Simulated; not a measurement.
**GeH₂ (triplet): one geometry, many settings at a displaced geometry (v2)**

Aim: run GeH₂ (triplet) at one geometry under a spread of methods and options, and see what each costs and gives.

Program: an electronic-structure code, Gaussian basis. Level of theory: the settings change from run to run. These are calculated values, not measurements.

28 further runs of the same task are left out: 2 for a mislabelled method, 10 that didn't finish, 16 set aside as unsound or not needed.

## 1. What is computed

The geometry is a PBE0/def2-TZVP stationary point (not a proven minimum) with its atoms shifted at random (size 0.100 Å). No spin-orbit coupling is included. The filled d shell of Ge may be among the frozen orbitals whatever the setting's name suggests; the logs give the count.

3 atoms, charge 0, spin multiplicity 3.

Atoms are counted from 1 here; the program's logs count them from 0.

Bond lengths: Ge1–H2 1.544 Å, Ge1–H3 1.534 Å. Angles: H2–Ge1–H3 119.7°.

## 2. CASSCF(6,5)/cc-pVDZ

in.yaml

```yaml
crystal:
  periodic: [false, false, false]
  atoms:
    - {symbol: Ge, position_ang: [0.003418, -0.020575, -0.000203]}
    - {symbol: H, position_ang: [-0.161457, 0.757618, -1.323010]}
    - {symbol: H, position_ang: [-0.084836, 0.725194, 1.337612]}
basis:
  gaussian: {orbitals: cc-pVDZ, fitting: {mean_field: def2-universal-jkfit}}
magnetization: {spin_polarized: false, initial_magnetization: 2}
correlation: {active_space: {window: {electrons: 6, orbitals: 5}}}
```

Run with:

```bash
> dft run in.yaml --threads 1 --pin off --events-out ev --progress --plain --max-ram 2393MiB
```

What it wrote:

```text
Functional definition: HF
  name "HF"
  cite "Fock, Z. Phys. 61, 126 (1930) doi:10.1007/BF01340294"
  parent pbe
  exchange = exact_x
  correlation = 0
302 factors; integrals over basis functions are off by at most 3.9e-1 eV
mean field evaluation 1: about -56501.8768 eV, gradient 7.2e0 eV
mean field evaluation 2: about -56502.3817 eV, gradient 2.2e0 eV
mean field evaluation 4: about -56502.4524 eV, gradient 1.6e-1 eV
mean field -56502.45289196 eV, -2076.4268450413 hartree, gradient 6.2e-7 eV, S^2 2.000000; 0 other end points of the search recorded, 0 dependent functions left out
reference -56502.45289196 eV, -2076.4268450413 hartree; 18, 16 occupied and 19, 21 virtual orbitals, 302 factors
state -56502.89346460 eV, -2076.4430357872 hartree
Total energy: -56502.89346460 eV, -2076.4430357872 hartree
```

It took 0.72 s on 1 thread of Intel Xeon Platinum 8375C at 2.90GHz, shared host.

From the report: 100 determinants; active occupations 2.00, 1.97, 1.00, 1.00, 0.03.

## 3. BCCD(T)/6-31G

in.yaml

```yaml
crystal:
  periodic: [false, false, false]
  atoms:
    - {symbol: Ge, position_ang: [0.003418, -0.020575, -0.000203]}
    - {symbol: H, position_ang: [-0.161457, 0.757618, -1.323010]}
    - {symbol: H, position_ang: [-0.084836, 0.725194, 1.337612]}
basis:
  gaussian: {orbitals: 6-31G, point_charges: [{charge: -1.00, position_ang: [4.894, 0.326, -0.602]}]}
magnetization: {spin_polarized: true, initial_magnetization: 2}
hamiltonian: {xc: {name: r2SCAN}}
correlation: {method: bccd_t, electrons: valence}
output: {forces: true}
```

The command is unchanged.

What it wrote (excerpt; [...] marks lines left out):

```text
Functional definition: r2SCAN
  name "r2SCAN"
  cite "Furness, Kaplan, Ning, Perdew & Sun, J. Phys. Chem. Lett. 11, 8208 (2020) doi:10.1021/acs.jpclett.0c02405"
  cite "Furness, Kaplan, Ning, Perdew & Sun, J. Phys. Chem. Lett. 11, 9248 (2020) doi:10.1021/acs.jpclett.0c03077"
  parent r2scan
[...]
314 factors; integrals over basis functions are off by at most 5.8e-4 eV
[...]
mean field -56537.84905014 eV, -2077.7276298623 hartree, gradient 2.0e-6 eV, S^2 2.002088; 0 other end points of the search recorded, 0 dependent functions left out
9 core orbitals not correlated: weight in the atoms' cores, before any rotation towards them, 1.000 or more for the frozen orbitals, at most 0.000 for the correlated occupied ones
reference -56493.70638305 eV, -2076.1054167675 hartree; 9, 7 occupied and 15, 17 virtual orbitals, 314 factors
second order -5.34858168 eV of doubles, -0.14551930 eV of singles
cycle   1  -5.24108429 eV  change    2.5e-1 eV  update   5.0e-2
[...]
cycle  11  -5.46008161 eV  change    3.9e-7 eV  update   1.3e-6
perturbative correction -0.06372178 eV, -0.0023417321 hartree
[...]
Total energy: -56499.23018644 eV, -2076.3084127979 hartree
Atom 0 at     0.003418    -0.020575    -0.000203 Å, force     0.065511    -0.317783    -0.162474 eV/Å
Atom 1 at    -0.161457     0.757618    -1.323010 Å, force    -0.023969     0.117576    -0.179693 eV/Å
Atom 2 at    -0.084836     0.725194     1.337612 Å, force    -0.030249     0.201828     0.342447 eV/Å
Dipole moment:     0.135400    -0.014174    -0.014133 e Å
```

It took 3.4 s on 1 thread of Intel Xeon Platinum 8375C at 2.90GHz, shared host.

From the report: ⟨S²⟩ of the determinant 2.002 (pure triplet: 2.00); correlation -5.5238 eV; largest double amplitude 0.06.

## 4. MP2 on ROHF/cc-pVDZ

in.yaml

```yaml
crystal:
  periodic: [false, false, false]
  atoms:
    - {symbol: Ge, position_ang: [0.003418, -0.020575, -0.000203]}
    - {symbol: H, position_ang: [-0.161457, 0.757618, -1.323010]}
    - {symbol: H, position_ang: [-0.084836, 0.725194, 1.337612]}
basis:
  gaussian: {orbitals: cc-pVDZ}
magnetization: {spin_polarized: false, initial_magnetization: 2}
correlation: {method: mp2, electrons: outside_noble_gas}
accuracy: high
scf: {lower_state_search: full}
```

The command is unchanged.

What it wrote (excerpt; [...] marks lines left out):

```text
Functional definition: HF
  name "HF"
  cite "Fock, Z. Phys. 61, 126 (1930) doi:10.1007/BF01340294"
  parent pbe
[...]
722 factors; integrals over basis functions are off by at most 4.4e-9 eV
[...]
mean field -56502.45391514 eV, -2076.4268826425 hartree, gradient 2.3e-8 eV, S^2 2.000000; 4 other end points of the search recorded, 0 dependent functions left out
14 core orbitals not correlated: weight in the atoms' cores, before any rotation towards them, 0.999 or more for the frozen orbitals, at most 0.000 for the correlated occupied ones
reference -56502.45391514 eV, -2076.4268826425 hartree; 4, 2 occupied and 19, 21 virtual orbitals, 722 factors
second order -1.90228761 eV of doubles, -0.03041750 eV of singles
Total energy: -56504.38662025 eV, -2076.4979082455 hartree
```

Wall time 0.99 s (1 thread of Intel Xeon Platinum 8375C at 2.90GHz, shared host).

## 5. BCCD(T)/cc-pVTZ-DK

in.yaml

```yaml
crystal:
  periodic: [false, false, false]
  atoms:
    - {symbol: Ge, position_ang: [0.003418, -0.020575, -0.000203]}
    - {symbol: H, position_ang: [-0.161457, 0.757618, -1.323010]}
    - {symbol: H, position_ang: [-0.084836, 0.725194, 1.337612]}
basis:
  gaussian: {orbitals: cc-pVTZ-DK, fitting: {mean_field: def2-universal-jkfit}}
magnetization: {spin_polarized: false, initial_magnetization: 2}
hamiltonian: {xc: {name: PBE0}}
correlation: {method: bccd_t, electrons: outside_noble_gas}
output: {forces: true}
```

Same command.

What it wrote (excerpt; [...] marks lines left out):

```text
Functional definition: PBE0
  name "PBE0"
  cite "Adamo & Barone, J. Chem. Phys. 110, 6158 (1999) doi:10.1063/1.478522"
  cite "Perdew, Burke & Ernzerhof, Phys. Rev. Lett. 77, 3865 (1996) doi:10.1103/PhysRevLett.77.3865"
  parent pbe
[...]
302 factors; integrals over basis functions are off by at most 1.2e0 eV
[...]
mean field -57134.54640821 eV, -2099.6558533154 hartree, gradient 3.6e-6 eV, S^2 2.000000; 0 other end points of the search recorded, 0 dependent functions left out
[...]
14 core orbitals not correlated: weight in the atoms' cores, before any rotation towards them, 0.999 or more for the frozen orbitals, at most 0.000 for the correlated occupied ones
reference -57094.49952797 eV, -2098.1841576113 hartree; 4, 2 occupied and 53, 55 virtual orbitals, 302 factors
second order -2.50218486 eV of doubles, -0.16514010 eV of singles
cycle   1  -3.03191566 eV  change   -3.7e-1 eV  update   4.5e-2
[...]
cycle  10  -3.16297718 eV  change   -4.2e-7 eV  update   1.9e-6
perturbative correction -0.08237709 eV, -0.0030273023 hartree
[...]
Total energy: -57097.74488224 eV, -2098.3034221809 hartree
Relativity: scalar
Atom 0 at     0.003418    -0.020575    -0.000203 Å, force     0.003549    -0.043046    -0.134919 eV/Å
Atom 1 at    -0.161457     0.757618    -1.323010 Å, force     0.003806    -0.016645     0.038741 eV/Å
Atom 2 at    -0.084836     0.725194     1.337612 Å, force    -0.007356     0.059691     0.096178 eV/Å
Dipole moment:     0.000809    -0.004536     0.002040 e Å
```

Run time: 5.5 s. Hardware: 1 thread of Intel Xeon Platinum 8375C at 2.90GHz, shared host; peak memory 0.29 GiB.

From the report: correlation -3.2454 eV; largest double amplitude 0.04.

## 6. All runs side by side

Where basis and cores are those of an earlier FCI/cc-pVDZ run (-56505.0171 eV), and the state is the same kind, the miss against it is given.

| level | correlated | functions | energy (eV) | from FCI (meV) | time |
| --- | --- | --- | --- | --- | --- |
| CASSCF(6,5)/cc-pVDZ |  | 37 | -56502.8935 | 2123.7 | 0.72 s |
| BCCD(T)/6-31G (beside a point charge, on r2SCAN orbitals) | valence | 33 | -56499.2302 |  | 3.4 s |
| MP2 on ROHF/cc-pVDZ | outside noble gas | 37 | -56504.3866 | 630.5 | 0.99 s |
| BCCD(T)/cc-pVTZ-DK (on PBE0 orbitals) | outside noble gas | 71 | -57097.7449 |  | 5.5 s |

## 7. What came out

| quantity | value |
| --- | --- |
| runs | 4 |
| quickest | CASSCF(6,5)/cc-pVDZ, 0.72 s |
| slowest | BCCD(T)/cc-pVTZ-DK (on PBE0 orbitals), 5.5 s |

In words: Total energies in different bases, with other cores or another treatment of relativity can't be set against each other. BCCD(T)/cc-pVTZ-DK (on PBE0 orbitals) took 8 times as long as CASSCF(6,5)/cc-pVDZ; the jobs differ in more than the method. Hartree-Fock, CASSCF and CASCI lack dynamic correlation by design.
